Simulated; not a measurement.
**Ga: response to strain**

Aim: deform Ga (zz strain of +1 %) and compute stress, forces and field gradients with LAPW, PAW and all-electron datasets made for the crystal.

Program: an electronic-structure code. Level of theory: DFT PBE, scalar-relativistic. These are calculated values, not measurements.

### 1 The structure to begin with

It takes space group Cmce (No. 64, orthorhombic). Conventional cell: a = 4.511 Å, b = 7.645 Å, c = 4.517 Å, α = 90.00°, β = 90.00°, γ = 90.00°. Ga (site symmetry m) is surrounded by 7 Ga at 2.44 to 2.79 Å.

As a file:

```cif
data_structure
_symmetry_space_group_name_H-M 'P 1'
_symmetry_Int_Tables_number 1
_cell_length_a 4.4382
_cell_length_b 4.4382
_cell_length_c 4.5167
_cell_angle_alpha 90.000
_cell_angle_beta 90.000
_cell_angle_gamma 118.916
_cell_volume 77.88
loop_
_atom_site_label
_atom_site_type_symbol
_atom_site_fract_x
_atom_site_fract_y
_atom_site_fract_z
_atom_site_occupancy
Ga1 Ga 0.15250 0.84750 0.07850 1
Ga2 Ga 0.65250 0.34750 0.42150 1
Ga3 Ga 0.84750 0.15250 0.92150 1
Ga4 Ga 0.34750 0.65250 0.57850 1
```

Atoms are numbered in the order of the input: Ga1, Ga2, Ga3, Ga4.

### 2 The deformed structure

Space group Cmce before, Cmce after.

### 3 Full-potential LAPW

Contents of input.yaml:

```yaml
crystal:
  lattice:
    - [2.25535, -3.8224, 0.0]
    - [2.25535, 3.8224, 0.0]
    - [0.0, 0.0, 4.561867]
  atoms:
    - { symbol: Ga, position: [0.1525, 0.8475, 0.0785] }
    - { symbol: Ga, position: [0.6525, 0.3475, 0.4215] }
    - { symbol: Ga, position: [0.8475, 0.1525, 0.9215] }
    - { symbol: Ga, position: [0.3475, 0.6525, 0.5785] }
kpoints:
  mp_grid: { grid: [9, 9, 8] }
  band_path:
    path:
      - [0.0, 0.0, 0.0]
      - [-0.5, 0.5, 0.0]
      - [-0.337035342, 0.662964658, 0.0]
      - [0.337035342, 0.337035342, 0.0]
      - [0.0, 0.0, 0.0]
      - [0.0, 0.0, 0.5]
      - [0.337035342, 0.337035342, 0.5]
      - [-0.337035342, 0.662964658, 0.5]
      - [-0.5, 0.5, 0.5]
    npoints: 5
scf:
  occupations: { method: fermi_dirac, width: 0.05 }
hamiltonian:
  xc: pbe
  pseudopotentials: { kind: all_electron, lapw: { basis_error: 0.001 } }
output:
  forces: true
  stress: true
  eigenvalues: true
```

Launch:

```sh
> dft run input.yaml --threads 1 --pin off --max-ram 6144MiB --backend cpu --events-out ev --progress --plain --runs-dir out
```

Log (excerpt; [...] marks lines left out):

```text
LAPW: plane waves up to 9.236 Å⁻¹, error target 1.0e-3 eV per atom; small_component_spin mean_spin; Ga in spheres of 1.220 Å, 21 of its electrons in bands, Dirac shells []
[...]
Pseudopotentials: kind: all_electron
Pseudopotential: Ga, LAPW, valence charge 21, Koelling and Harmon's equation, gaussian nucleus
Functional definition: PBE
[...]
Crystal: 4 atoms, lattice volume = 78.654 Å³
Basis set: ecut = 325.0288839496606 eV, 1057 PW (Γ), exchange–correlation at level 2
Bands: 51, of which v1, the nominal top of the filled ones, is band 42 counted from 1 (41 counted from 0)
Symmetry: 8 space group operations
Space group: Cmce (ITA 64), of the structure as read, at distance tolerance 4.3e-5 Å
k-points: 125 of 648
[...]
SCF iter   1: F=—  HF=-211599.469083 eV  |F-HF|=—  |Δ(HF+E_count)|=         —  Δρ=1.97e-2  dr2=2.26e-1  ethr=2.68e-4  ⟨swp⟩=2.9  Hψ=39733  notcnv=0
[...]
the basis was enlarged: its passes take 117.4 KiB over the memory plan, 1 of 1 planned eigensolver slots
[...]
SCF iter   7: F=-211599.340904 eV  HF=-211599.340904 eV  |F-HF|=3.29e-8  |Δ(HF+E_count)|=   1.09e-6  Δρ=7.14e-6  dr2=3.59e-8  ethr=1.09e-9  ⟨swp⟩=3.0  Hψ=18790  notcnv=0
[...]
NSCF: frozen V_eff on 41 k-points
SCF converged after 7 iterations
Free energy (F): -211599.340904 eV
[...]
E sigma→0 (E₀):  -211599.336944 eV
Entropy (-TS):   -0.007920 eV (-1.980 meV/atom)
Fermi energy:    10.995077 eV
[...]
--- Forces (eV/Å), atoms counted from 1 ---
  atom   1  Ga    -0.00000000    -0.44540194     0.12359150
  atom   2  Ga     0.00000000    -0.44540194    -0.12359150
  atom   3  Ga     0.00000000     0.44540194    -0.12359150
  atom   4  Ga    -0.00000000     0.44540194     0.12359150
[...]
--- Stress (GPa, compression-positive) ---
        0.907627       0.000000       0.000000
        0.000000       3.699462       0.000000
        0.000000       0.000000       0.598177
  P = ⅓ Tr σ = 1.7351 GPa (17.351 kbar)
--- Band table (eV; the first three rows and the last of 125) ---
[...]
```

It took 2.9 min on 1 thread of Arm Neoverse V1, shared host; peak memory 0.97 GiB.

Result: pressure 1.74 GPa; no gap; largest force 0.462 eV/Å.

### 4 PAW with frozen cores

Contents of input.yaml:

```yaml
crystal:
  lattice:
    - [2.25535, -3.8224, 0.0]
    - [2.25535, 3.8224, 0.0]
    - [0.0, 0.0, 4.561867]
  atoms:
    - { symbol: Ga, position: [0.1525, 0.8475, 0.0785] }
    - { symbol: Ga, position: [0.6525, 0.3475, 0.4215] }
    - { symbol: Ga, position: [0.8475, 0.1525, 0.9215] }
    - { symbol: Ga, position: [0.3475, 0.6525, 0.5785] }
kpoints:
  mp_grid: { grid: [9, 9, 8] }
scf:
  occupations: { method: fermi_dirac, width: 0.05 }
hamiltonian:
  xc: pbe
  pseudopotentials: { kind: paw }
output:
  forces: true
  stress: true
  eigenvalues: true
  efg: { contact_densities: true }
```

Launch:

```sh
> dft run input.yaml --threads 1 --pin off --max-ram 6144MiB --backend cpu --events-out ev --progress --plain --runs-dir out
```

Log (excerpt; [...] marks lines left out):

```text
[...]
Pseudopotentials: kind: paw
Pseudopotential: Ga, paw, valence charge 13, recommended cutoff 420 eV (normal)
[... 1 set-up line as earlier in the session ...]
[...]
Crystal: 4 atoms, lattice volume = 78.654 Å³
Basis set: ecut = 420 eV, 1525 PW (Γ), exchange–correlation on 60×60×64 points (8 copies of the dense FFT grid, shifted against one another)
Bands: 32, of which v1, the nominal top of the filled ones, is band 26 counted from 1 (25 counted from 0)
[... 2 set-up lines as earlier in the session ...]
k-points: 125 of 648
[...]
SCF iter   1: F=—  HF=-15132.036492 eV  |F-HF|=—  |Δ(HF+E_count)|=         —  Δρ=1.45e-3  dr2=2.03e-3  ethr=1.77e-3  ⟨swp⟩=6.0  Hψ=15666  notcnv=0  defer=5
[...]
--- Stress (GPa, compression-positive) ---
        0.883920      -0.000000       0.000000
       -0.000000       3.693402       0.000000
        0.000000       0.000000       0.572300
  P = ⅓ Tr σ = 1.7165 GPa (17.165 kbar)
--- PAW observables at the nuclei: V_zz in 10²¹ V/m², potentials from the cell's mean, atoms counted from 1 ---
  atom   1  Ga V_zz =    -5.371641   η = 0.0835   by run symmetry: allowed
            electrostatic potential = -4132.227130 V   contact ρ = 187432.272575 e/Å³
  atom   2  Ga V_zz =    -5.371641   η = 0.0835   by run symmetry: allowed
            electrostatic potential = -4132.227130 V   contact ρ = 187432.272575 e/Å³
  atom   3  Ga V_zz =    -5.371641   η = 0.0835   by run symmetry: allowed
            electrostatic potential = -4132.227130 V   contact ρ = 187432.272575 e/Å³
  atom   4  Ga V_zz =    -5.371641   η = 0.0835   by run symmetry: allowed
            electrostatic potential = -4132.227130 V   contact ρ = 187432.272575 e/Å³
--- Band table (eV; the first three rows and the last of 125) ---
[...]
```

It took 20 s on 1 thread of Arm Neoverse V1, shared host; peak memory 0.5 GiB.

This run gives: pressure 1.72 GPa; no gap; largest force 0.464 eV/Å; Vzz Ga1 -5.37 (η = 0.08) (10²¹ V/m²).

### 5 Datasets made for this crystal

Changes to input.yaml since step 4:

```diff
@@ -16,3 +16,3 @@
   xc: pbe
-  pseudopotentials: { kind: paw }
+  pseudopotentials: { kind: all_electron, datasets: crystal }
 output:
```

Launch:

```sh
> dft run input.yaml --threads 1 --pin off --max-ram 6144MiB --backend cpu --events-out ev --progress --plain --runs-dir out
```

Log (excerpt; [...] marks lines left out):

```text
[...]
[... 1 set-up line as earlier in the session ...]
Pseudopotential: Ga, paw, valence charge 13, recommended cutoff 300 eV (normal), Koelling and Harmon's equation, gaussian nucleus
[... 1 set-up line as earlier in the session ...]
[...]
Crystal: 4 atoms, lattice volume = 78.654 Å³
Basis set: ecut = 300 eV, 909 PW (Γ), exchange–correlation on 54×54×54 points (8 copies of the dense FFT grid, shifted against one another)
Bands: 32, of which v1, the nominal top of the filled ones, is band 26 counted from 1 (25 counted from 0)
[... 2 set-up lines as earlier in the session ...]
k-points: 125 of 648
[...]
SCF iter   1: F=—  HF=-211599.392666 eV  |F-HF|=—  |Δ(HF+E_count)|=         —  Δρ=2.64e-2  dr2=4.79e-1  ethr=9.81e-4  ⟨swp⟩=3.4  Hψ=20042  notcnv=0
[...]
--- Stress (GPa, compression-positive) ---
        0.904223      -0.000000       0.000000
       -0.000000       3.699358       0.000000
        0.000000       0.000000       0.595398
  P = ⅓ Tr σ = 1.7330 GPa (17.330 kbar)
--- PAW observables at the nuclei: V_zz in 10²¹ V/m², potentials from the cell's mean, atoms counted from 1 ---
  atom   1  Ga V_zz =    -5.394197   η = 0.0810   by run symmetry: allowed
            electrostatic potential = -4132.218758 V   contact ρ = 187501.980234 e/Å³
  atom   2  Ga V_zz =    -5.394197   η = 0.0810   by run symmetry: allowed
            electrostatic potential = -4132.218758 V   contact ρ = 187501.980234 e/Å³
  atom   3  Ga V_zz =    -5.394197   η = 0.0810   by run symmetry: allowed
            electrostatic potential = -4132.218758 V   contact ρ = 187501.980234 e/Å³
  atom   4  Ga V_zz =    -5.394197   η = 0.0810   by run symmetry: allowed
            electrostatic potential = -4132.218758 V   contact ρ = 187501.980234 e/Å³
--- Band table (eV; the first three rows and the last of 125) ---
[...]
```

Wall time 54 s (1 thread of Arm Neoverse V1, shared host); peak memory 0.92 GiB.

Result: pressure 1.73 GPa; no gap; largest force 0.463 eV/Å; Vzz Ga1 -5.39 (η = 0.08) (10²¹ V/m²).

### 6 Side by side

Stress (GPa, compression positive):

```tsv
method	xx	yy	zz	yz	xz	xy
LAPW	0.91	3.70	0.60	0.00	0.00	0.00
PAW	0.88	3.69	0.57	0.00	0.00	0.00
crystal datasets	0.90	3.70	0.60	0.00	0.00	0.00
```

Forces (eV/Å):

```tsv
atom	LAPW x	LAPW y	LAPW z	PAW x	PAW y	PAW z	crystal datasets x	crystal datasets y	crystal datasets z
Ga1	0.000	-0.445	0.124	0.000	-0.447	0.124	0.000	-0.446	0.124
Ga2	0.000	-0.445	-0.124	0.000	-0.447	-0.124	0.000	-0.446	-0.124
Ga3	0.000	0.445	-0.124	0.000	0.447	-0.124	0.000	0.446	-0.124
Ga4	0.000	0.445	0.124	0.000	0.447	0.124	0.000	0.446	0.124
```

```
          method  pressure (GPa)  largest force (eV/Å)  Vzz Ga1 (10²¹ V/m²)  SCF cycles, all passes
            LAPW            1.74                 0.462                    –                       7
             PAW            1.72                 0.464                -5.37                       7
crystal datasets            1.73                 0.463                -5.39                       9
```

### 7 What came out

```
                                 quantity                                           value
                                 pressure  LAPW 1.74, PAW 1.72, crystal datasets 1.73 GPa
largest shear or deviatoric stress (LAPW)                                        1.96 GPa
```

**Reading.** The largest part of the stress beyond the pressure is 1.96 GPa in size, in the yy component; the atoms are carried along and not relaxed. No run of the undeformed cell stands beside it, so the pressure holds what the given cell had before the change. PAW: stress within 0.03 GPa of LAPW, forces within 2 meV/Å. Crystal datasets: stress within 0.01 GPa of LAPW, forces within 1 meV/Å.
